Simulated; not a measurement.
# C₂H₅NOSi: single points with varied inputs, part 2 of 2

Gaussian basis; the settings change from run to run.

## Step 7: r2SCAN/def2-SVPD

Set apart from the defaults: charge +1, multiplicity 2, atoms shaken by 0.03 Å, high accuracy.

in.yaml

```yaml
crystal:
  periodic: [false, false, false]
  atoms:
    - {symbol: O, position_ang: [-1.844946, -2.561297, 0.815129]}
    - {symbol: C, position_ang: [-1.341579, -1.723541, 0.181309]}
    - {symbol: N, position_ang: [-0.949970, -0.835377, -0.535036]}
    - {symbol: C, position_ang: [0.278933, -0.069429, -0.809255]}
    - {symbol: Si, position_ang: [0.642897, 1.182031, 0.548001]}
    - {symbol: H, position_ang: [0.094051, 0.424371, -1.782010]}
    - {symbol: H, position_ang: [1.109100, -0.783138, -0.977892]}
    - {symbol: H, position_ang: [0.761084, 0.414768, 1.802199]}
    - {symbol: H, position_ang: [-0.583843, 2.082762, 0.661569]}
    - {symbol: H, position_ang: [1.859866, 1.918872, 0.235833]}
basis:
  gaussian: {orbitals: def2-SVPD}
total_charge: 1
magnetization: {spin_polarized: true, initial_magnetization: 1}
hamiltonian: {xc: {name: r2SCAN}}
accuracy: high
output: {forces: true}
```

Launch:

```
$ dft run in.yaml --threads 4 --pin off --events-out ev --progress --plain --max-ram 10444MiB
```

Standard output:

```text
Functional definition: r2SCAN
  name "r2SCAN"
  cite "Furness, Kaplan, Ning, Perdew & Sun, J. Phys. Chem. Lett. 11, 8208 (2020) doi:10.1021/acs.jpclett.0c02405"
  cite "Furness, Kaplan, Ning, Perdew & Sun, J. Phys. Chem. Lett. 11, 9248 (2020) doi:10.1021/acs.jpclett.0c03077"
  parent r2scan
  parameter k0 = 0.174
  parameter k1 = 0.065
  parameter a1 = 4.9479
  exchange = r2scan_x(k0 = k0, k1 = k1, a1 = a1)
  correlation = r2scan_c
2949 factors; integrals over basis functions are off by at most 3.7e-9 eV
mean field evaluation 1: about -13533.8394 eV, gradient 5.6e1 eV
mean field evaluation 2: about -13390.1752 eV, gradient 1.3e2 eV
mean field evaluation 4: about -13547.0290 eV, gradient 2.1e1 eV
mean field evaluation 8: about -13549.5940 eV, gradient 7.1e-1 eV
mean field evaluation 16: about -13549.5997 eV, gradient 3.4e-3 eV
mean field evaluation 32: about -13549.5997 eV, gradient 3.0e-7 eV
mean field -13549.59973736 eV, -497.9386060994 hartree, gradient 8.8e-8 eV, S^2 0.758999; 5 other end points of the search recorded, 0 dependent functions left out
the calculation of the forces begins
reference -13549.59974397 eV, -497.9386063424 hartree; 23, 22 occupied and 124, 125 virtual orbitals, 2949 factors
Total energy: -13549.59974397 eV, -497.9386063424 hartree
Atom 0 at    -1.844946    -2.561297     0.815129 Å, force     0.249785     0.491606    -0.371992 eV/Å
Atom 1 at    -1.341579    -1.723541     0.181309 Å, force    -1.025802    -2.302007     1.708897 eV/Å
Atom 2 at    -0.949970    -0.835377    -0.535036 Å, force     2.728923     3.095825    -1.345981 eV/Å
Atom 3 at     0.278933    -0.069429    -0.809255 Å, force    -2.274481    -2.826668    -2.269306 eV/Å
Atom 4 at     0.642897     1.182031     0.548001 Å, force    -0.963493     1.675321     2.040685 eV/Å
Atom 5 at     0.094051     0.424371    -1.782010 Å, force    -0.029719     0.460855     0.337492 eV/Å
Atom 6 at     1.109100    -0.783138    -0.977892 Å, force     0.187875     0.089428     0.625341 eV/Å
Atom 7 at     0.761084     0.414768     1.802199 Å, force     0.085195    -0.289433     0.066923 eV/Å
Atom 8 at    -0.583843     2.082762     0.661569 Å, force     0.519389    -0.454430    -0.288638 eV/Å
Atom 9 at     1.859866     1.918872     0.235833 Å, force     0.522329     0.059504    -0.503420 eV/Å
Dipole moment:     0.326525     0.102058    -0.343579 e Å
```

It took 21 s on 4 threads of Arm Neoverse V2, shared host; peak memory 0.86 GiB.

Largest force 4.341 eV/Å, ⟨S²⟩ 0.759.

## Step 8: PBE0-DH/STO-3G

Set apart from the defaults: high accuracy.

in.yaml

```yaml
crystal:
  periodic: [false, false, false]
  atoms:
    - {symbol: O, position_ang: [-1.838563, -2.568095, 0.807122]}
    - {symbol: C, position_ang: [-1.335359, -1.732640, 0.162914]}
    - {symbol: N, position_ang: [-0.931101, -0.870863, -0.560090]}
    - {symbol: C, position_ang: [0.254116, -0.114457, -0.833369]}
    - {symbol: Si, position_ang: [0.604502, 1.157697, 0.527890]}
    - {symbol: H, position_ang: [0.120196, 0.406990, -1.784233]}
    - {symbol: H, position_ang: [1.117492, -0.776980, -0.956814]}
    - {symbol: H, position_ang: [0.787487, 0.444357, 1.817892]}
    - {symbol: H, position_ang: [-0.538589, 2.097494, 0.637534]}
    - {symbol: H, position_ang: [1.842918, 1.905298, 0.183955]}
basis:
  gaussian: {orbitals: STO-3G}
hamiltonian: {xc: {name: PBE0-DH}}
accuracy: high
```

Launched as before.

Standard output:

```text
Functional definition: PBE0-DH
  name "PBE0-DH"
  cite "Brémond & Adamo, J. Chem. Phys. 135, 024106 (2011) doi:10.1063/1.3604569"
  cite "Perdew, Burke & Ernzerhof, Phys. Rev. Lett. 77, 3865 (1996) doi:10.1103/PhysRevLett.77.3865"
  parameter a = 1/2
  parameter c = 1/8
  exchange = (1 - a)*pbe_x + a*exact_x
  correlation = (1 - c)*pbe_c + c*(mp2_os + mp2_ss)
691 factors; integrals over basis functions are off by at most 3.0e-8 eV
mean field evaluation 1: about -13389.0293 eV, gradient 2.9e1 eV
mean field evaluation 2: about -13389.0322 eV, gradient 2.9e1 eV
mean field evaluation 4: about -13391.2834 eV, gradient 7.5e0 eV
mean field evaluation 8: about -13391.4271 eV, gradient 6.5e-2 eV
mean field evaluation 16: about -13391.4271 eV, gradient 4.8e-7 eV
mean field -13391.42708564 eV, -492.1258683618 hartree, gradient 3.1e-8 eV, S^2 0.000000; 0 other end points of the search recorded, 0 dependent functions left out
9 core orbitals not correlated: weight in the atoms' cores, before any rotation towards them, 1.000 or more for the frozen orbitals, at most 0.000 for the correlated occupied ones
reference -13391.42708673 eV, -492.1258684019 hartree; 14, 14 occupied and 11, 11 virtual orbitals, 691 factors
second order -10.92181611 eV of doubles, -0.00000000 eV of singles
Total energy: -13392.79231374 eV, -492.1760395693 hartree
```

It took 1.2 s on 4 threads of Arm Neoverse V2, shared host.

## Step 9: B3LYP/def2-SVPD

Edit in.yaml of step 8 so:

```diff
@@ -14,4 +14,4 @@
 basis:
-  gaussian: {orbitals: STO-3G}
-hamiltonian: {xc: {name: PBE0-DH}}
-accuracy: high
+  gaussian: {orbitals: def2-SVPD}
+hamiltonian: {xc: {name: B3LYP}}
+output: {forces: true}
```

Same command.

Standard output:

```text
Functional definition: B3LYP
  name "B3LYP"
  cite "Stephens, Devlin, Chabalowski & Frisch, J. Phys. Chem. 98, 11623 (1994) doi:10.1021/j100096a001"
  cite "Becke, Phys. Rev. A 38, 3098 (1988) doi:10.1103/PhysRevA.38.3098"
  cite "Lee, Yang & Parr, Phys. Rev. B 37, 785 (1988) doi:10.1103/PhysRevB.37.785"
  cite "Vosko, Wilk & Nusair, Can. J. Phys. 58, 1200 (1980) doi:10.1139/p80-159"
  parameter a0 = 0.2
  parameter ax = 0.72
  parameter ac = 0.81
  exchange = (1 - a0 - ax)*slater_x + ax*b88_x + a0*exact_x
  correlation = (1 - ac)*vwn_rpa_c + ac*lyp_c
1255 factors; their error is unknown
mean field evaluation 1: about -13558.1331 eV, gradient 5.5e1 eV
mean field evaluation 2: about -13551.9204 eV, gradient 8.0e1 eV
mean field evaluation 4: about -13563.9879 eV, gradient 4.9e0 eV
mean field evaluation 8: about -13564.0727 eV, gradient 2.5e-1 eV
mean field evaluation 16: about -13564.0728 eV, gradient 1.5e-5 eV
mean field -13564.07279818 eV, -498.4704812745 hartree, gradient 1.5e-5 eV, S^2 0.000000; 0 other end points of the search recorded, 0 dependent functions left out
the calculation of the forces begins
reference -13564.07310296 eV, -498.4704924748 hartree; 23, 23 occupied and 124, 124 virtual orbitals, 1255 factors
Total energy: -13564.07310296 eV, -498.4704924748 hartree
Atom 0 at    -1.838563    -2.568095     0.807122 Å, force    -0.334521    -0.594250     0.478432 eV/Å
Atom 1 at    -1.335359    -1.732640     0.162914 Å, force    -0.123128    -0.091858    -0.006359 eV/Å
Atom 2 at    -0.931101    -0.870863    -0.560090 Å, force     0.193259     0.381104    -0.347454 eV/Å
Atom 3 at     0.254116    -0.114457    -0.833369 Å, force    -0.017912     0.095125    -0.074757 eV/Å
Atom 4 at     0.604502     1.157697     0.527890 Å, force     0.073896     0.198144     0.158685 eV/Å
Atom 5 at     0.120196     0.406990    -1.784233 Å, force    -0.007024     0.121835    -0.229983 eV/Å
Atom 6 at     1.117492    -0.776980    -0.956814 Å, force     0.193065    -0.164738    -0.039319 eV/Å
Atom 7 at     0.787487     0.444357     1.817892 Å, force     0.013538    -0.032061     0.064071 eV/Å
Atom 8 at    -0.538589     2.097494     0.637534 Å, force    -0.052602     0.049484     0.006826 eV/Å
Atom 9 at     1.842918     1.905298     0.183955 Å, force     0.061428     0.037215    -0.010141 eV/Å
Dipole moment:     0.426956     0.350678    -0.243051 e Å
```

Run time: 1.9 s. Hardware: 4 threads of Arm Neoverse V2, shared host; peak memory 0.33 GiB.

Largest force 0.833 eV/Å, dipole 2.90 D.

## Step 10: r2SCANh/aug-pcseg-2

Set apart from the defaults: charge -1, multiplicity 2, restricted open-shell orbitals, atoms shaken by 0.03 Å, D3(BJ) with three-body dispersion, high accuracy, the search for lower states set to light.

in.yaml

```yaml
crystal:
  periodic: [false, false, false]
  atoms:
    - {symbol: O, position_ang: [-1.832681, -2.510297, 0.819019]}
    - {symbol: C, position_ang: [-1.301556, -1.740092, 0.156309]}
    - {symbol: N, position_ang: [-0.922787, -0.854659, -0.544314]}
    - {symbol: C, position_ang: [0.192189, -0.111961, -0.849297]}
    - {symbol: Si, position_ang: [0.594263, 1.121688, 0.522643]}
    - {symbol: H, position_ang: [0.130993, 0.449165, -1.778151]}
    - {symbol: H, position_ang: [1.090740, -0.782780, -0.943502]}
    - {symbol: H, position_ang: [0.801468, 0.423890, 1.818208]}
    - {symbol: H, position_ang: [-0.542525, 2.091531, 0.664987]}
    - {symbol: H, position_ang: [1.802690, 1.840757, 0.191683]}
basis:
  gaussian: {orbitals: aug-pcseg-2}
total_charge: -1
magnetization: {spin_polarized: false, initial_magnetization: 1}
hamiltonian: {xc: {name: r2SCANh}, dispersion: d3bjatm}
accuracy: high
scf: {lower_state_search: light}
output: {forces: true}
```

Same command.

Standard output:

```text
Functional definition: r2SCANh
  name "r2SCANh"
  cite "Bursch, Neugebauer, Ehlert & Grimme, J. Chem. Phys. 156, 134105 (2022) doi:10.1063/5.0086040"
  cite "Furness, Kaplan, Ning, Perdew & Sun, J. Phys. Chem. Lett. 11, 8208 (2020) doi:10.1021/acs.jpclett.0c02405"
  cite "Furness, Kaplan, Ning, Perdew & Sun, J. Phys. Chem. Lett. 11, 9248 (2020) doi:10.1021/acs.jpclett.0c03077"
  parent r2scan
  parameter a = 0.1
  parameter k0 = 0.174
  parameter k1 = 0.065
  parameter a1 = 4.9479
  exchange = (1 - a)*r2scan_x(k0 = k0, k1 = k1, a1 = a1) + a*exact_x
  correlation = r2scan_c
5208 factors; integrals over basis functions are off by at most 3.8e-9 eV
mean field evaluation 1: about -13562.2760 eV, gradient 4.4e1 eV
mean field evaluation 2: about -13562.3995 eV, gradient 4.4e1 eV
mean field evaluation 4: about -13566.0239 eV, gradient 2.5e1 eV
mean field evaluation 8: about -13567.6391 eV, gradient 1.1e0 eV
mean field evaluation 16: about -13567.6742 eV, gradient 1.1e-1 eV
mean field evaluation 32: about -13567.6732 eV, gradient 1.0e-2 eV
mean field evaluation 64: about -13567.6732 eV, gradient 1.9e-6 eV
mean field evaluation 96: about -13567.6732 eV, gradient 3.2e-9 eV
mean field evaluation 128: about -13567.6732 eV, gradient 3.3e-9 eV
mean field evaluation 160: about -13567.5777 eV, gradient 3.0e-1 eV
mean field evaluation 192: about -13567.6467 eV, gradient 9.1e-1 eV
mean field evaluation 224: about -13567.6530 eV, gradient 1.4e0 eV
mean field -13567.67318252 eV, -498.6027929584 hartree, gradient 9.0e-8 eV, S^2 0.750000; 12 other end points of the search recorded, 0 dependent functions left out
the calculation of the forces begins
reference -13567.67322443 eV, -498.6027944987 hartree; 24, 23 occupied and 325, 326 virtual orbitals, 5208 factors
Total energy: -13567.73452492 eV, -498.6050472499 hartree
Atom 0 at    -1.832681    -2.510297     0.819019 Å, force    -1.416804    -2.276504     1.639300 eV/Å
Atom 1 at    -1.301556    -1.740092     0.156309 Å, force     1.206413     2.065534    -1.306580 eV/Å
Atom 2 at    -0.922787    -0.854659    -0.544314 Å, force    -1.744896    -0.769472    -0.140893 eV/Å
Atom 3 at     0.192189    -0.111961    -0.849297 Å, force     2.707279     0.404974     0.130132 eV/Å
Atom 4 at     0.594263     1.121688     0.522643 Å, force    -0.673638     0.012764     0.210619 eV/Å
Atom 5 at     0.130993     0.449165    -1.778151 Å, force    -0.325878    -0.154745    -0.227497 eV/Å
Atom 6 at     1.090740    -0.782780    -0.943502 Å, force    -0.485421     0.528020    -0.110395 eV/Å
Atom 7 at     0.801468     0.423890     1.818208 Å, force    -0.081326    -0.066139    -0.025273 eV/Å
Atom 8 at    -0.542525     2.091531     0.664987 Å, force     0.175720    -0.166056     0.019254 eV/Å
Atom 9 at     1.802690     1.840757     0.191683 Å, force     0.638551     0.421624    -0.188667 eV/Å
Dipole moment:    -1.023613    -0.038326     1.259725 e Å
```

It took 7.4 min on 4 threads of Arm Neoverse V2, shared host; peak memory 4.9 GiB.

Largest force 3.143 eV/Å.

## Step 11: The runs in one table

```
              level  charge  multiplicity               geometry  functions  energy (eV)     time
    BHLYP/def2-TZVP      -1             2                relaxed        191   -13567.262     81 s
  PBEsol/def2-TZVPD       0             1  relaxed, point charge        239   -13525.719    3.6 s
        wB97/STO-3G       0             1                relaxed         34   -13403.204    1.4 s
     PBE0-DH/STO-3G       1             2                relaxed         34   -13385.093    1.9 s
 B3LYP/ANO-RCC-VTZP       0             1                relaxed        224   -13593.299    7.5 s
   r2SCAN/def2-SVPD       1             2                 shaken        147   -13549.600     21 s
     PBE0-DH/STO-3G       0             1                relaxed         34   -13392.792    1.2 s
    B3LYP/def2-SVPD       0             1                relaxed        147   -13564.073    1.9 s
r2SCANh/aug-pcseg-2      -1             2                 shaken        349   -13567.735  7.4 min
```

## Step 12: Outcome

The summary covers parts 1 to 2.

| quantity | value |
| --- | --- |
| runs | 9 |
| quickest | PBE0-DH/STO-3G, 1.2 s |
| slowest | r2SCANh/aug-pcseg-2, 7.4 min |
| spread of total energies, same state and geometry | 200.5 eV |
| dipole, same state and geometry | 2.87 to 2.90 D |

r2SCANh/aug-pcseg-2 took 368 times as long as PBE0-DH/STO-3G. The jobs differ in tasks and options as well as level. The totals spread over 201 eV; they can't be compared across methods or bases. Some of these runs are scalar-relativistic and others not, which shifts the totals of all-electron atoms past neon by several eV an atom and more; core potentials, where a basis has them, take the core out of the total altogether. At the PBE0-D4/def2-TZVP geometry and in the same state, the sound runs without point charges leave forces up to 0.83 eV/Å (B3LYP/def2-SVPD).
